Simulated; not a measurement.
## Molecular dynamics of Mg₈SiO₈

Input file:

```yaml
crystal:
  lattice:
    - [0.0, 4.1655, 4.1655]
    - [4.1655, 0.0, 4.1655]
    - [4.1655, 4.1655, 0.0]
  atoms:
    - { symbol: Mg, position: [-0.03120887, -0.02064025, 0.02931965] }
    - { symbol: O, position: [0.25834814, 0.26543912, 0.22140968] }
    - { symbol: Mg, position: [0.08244818, 0.07108003, 0.58257511] }
    - { symbol: O, position: [0.22680684, 0.23293359, 0.72680299] }
    - { symbol: Mg, position: [-0.00785871, 0.49006336, -0.01441488] }
    - { symbol: O, position: [0.28466002, 0.73093709, 0.2189436] }
    - { symbol: Mg, position: [-0.04318667, 0.51774047, 0.45649028] }
    - { symbol: O, position: [0.26834753, 0.71847063, 0.76832841] }
    - { symbol: Mg, position: [0.48573178, 0.00246664, -0.01421524] }
    - { symbol: O, position: [0.72795718, 0.27549229, 0.22793518] }
    - { symbol: Mg, position: [0.52922124, -0.02074678, 0.46871592] }
    - { symbol: O, position: [0.72138764, 0.26558907, 0.75830704] }
    - { symbol: Mg, position: [0.49673602, 0.49336756, -0.00324103] }
    - { symbol: O, position: [0.72167282, 0.7370325, 0.22156982] }
    - { symbol: Mg, position: [0.48563273, 0.49005768, 0.49210922] }
    - { symbol: O, position: [0.71881601, 0.73096025, 0.78485374] }
    - { symbol: Si, position: [0.95285882, 0.89422525, 0.45330492] }
basis:
  ecutwfc: 420.0
kpoints:
  mp_grid: { grid: [2, 2, 2] }
hamiltonian:
  xc: pbesol
  pseudopotentials: { kind: paw, paw: { folder: soft_1 } }
scf:
  occupations: { method: fermi_dirac, width: 0.05 }
  lower_state_search: "off"
md:
  timestep: 1
  n_steps: 300
  ensemble: nvt_langevin
  temperature: 900.0
  initial_velocities: maxwell_boltzmann
  seed: 593465
  friction: 0.05
```

Command:

```bash
$ dft run input.yaml --threads 1 --pin off --max-ram 3072MiB --backend cpu --events-out ev --progress --plain --runs-dir out
```

It starts from a relaxed structure.

Output, in part (step lines):

```
md step     0: t =     0.00 fs  T =   847.1 K  F+E_penalty+E_count = -20412.62400150 eV  E_kin = 1.861344 eV  (9 SCF iters)
md step     1: t =     1.00 fs  T =   916.2 K  F+E_penalty+E_count = -20412.61131587 eV  E_kin = 2.013273 eV  (6 SCF iters)
md step     2: t =     2.00 fs  T =   980.9 K  F+E_penalty+E_count = -20412.57439481 eV  E_kin = 2.155453 eV  (6 SCF iters)
md step     3: t =     3.00 fs  T =  1080.2 K  F+E_penalty+E_count = -20412.50880575 eV  E_kin = 2.373561 eV  (6 SCF iters)
md step     4: t =     4.00 fs  T =   993.4 K  F+E_penalty+E_count = -20412.41356093 eV  E_kin = 2.182996 eV  (6 SCF iters)
md step     5: t =     5.00 fs  T =   903.1 K  F+E_penalty+E_count = -20412.29469164 eV  E_kin = 1.984419 eV  (5 SCF iters)
md step     6: t =     6.00 fs  T =   706.9 K  F+E_penalty+E_count = -20412.16645470 eV  E_kin = 1.553247 eV  (5 SCF iters)
md step     7: t =     7.00 fs  T =   760.6 K  F+E_penalty+E_count = -20412.03699903 eV  E_kin = 1.671414 eV  (5 SCF iters)
[... lines left out ...]
md step   299: t =   299.00 fs  T =   996.9 K  F+E_penalty+E_count = -20410.86291918 eV  E_kin = 2.190598 eV  (7 SCF iters)
md step   300: t =   300.00 fs  T =   990.6 K  F+E_penalty+E_count = -20410.89353451 eV  E_kin = 2.176774 eV  (7 SCF iters)
```

The steps, from the saved trajectory:

```tsv
time (fs)	T (K)	potential energy less start (eV)
0.0	847	0.000
10.0	689	0.950
20.0	718	1.416
30.0	906	1.612
40.0	951	1.503
50.0	522	2.190
60.0	906	1.344
70.0	897	1.265
80.0	774	1.686
90.0	803	1.504
100.0	1034	2.070
110.0	751	2.145
120.0	927	2.242
130.0	1003	2.086
140.0	902	1.510
150.0	791	1.569
160.0	808	1.353
170.0	892	2.089
180.0	1080	1.912
190.0	703	1.700
200.0	924	1.462
210.0	1013	1.615
220.0	665	2.017
230.0	833	1.921
240.0	1038	1.646
250.0	919	2.002
260.0	979	1.875
270.0	867	2.169
280.0	878	1.551
290.0	688	1.635
300.0	991	1.730
```

The run went to its last step. A run of 0.3 ps of so small a system gives no equilibrium averages. Limits of this set-up: coarse k mesh, PAW files made for another functional.

Mean squared displacements from the first frame to the last, about the centre of mass: Mg 0.06 Å², O 0.04 Å², Si 0.24 Å².

Last frame:

```xyz
17
Lattice="0.0000 4.1655 4.1655 4.1655 0.0000 4.1655 4.1655 4.1655 0.0000" Properties=species:S:1:pos:R:3
Mg -0.355 -0.031 -0.586
O 1.901 1.796 2.156
Mg 2.741 2.668 0.560
O 3.884 3.968 1.869
Mg 1.933 -0.076 1.733
O 3.918 2.047 3.827
Mg 4.319 1.963 1.942
O 6.193 4.227 3.880
Mg -0.151 1.892 1.693
O 2.259 4.004 4.067
Mg 1.815 4.024 2.098
O 4.313 6.244 3.739
Mg 2.093 2.009 4.009
O 4.074 3.919 5.783
Mg 4.280 4.066 3.910
O 6.165 6.184 5.863
Si 5.534 5.502 7.914
```

Run time: 12 min on 1 thread of Intel(R) Xeon(R) Platinum 8488C (Sapphire Rapids) (shared host), peak memory 0.55 GiB.
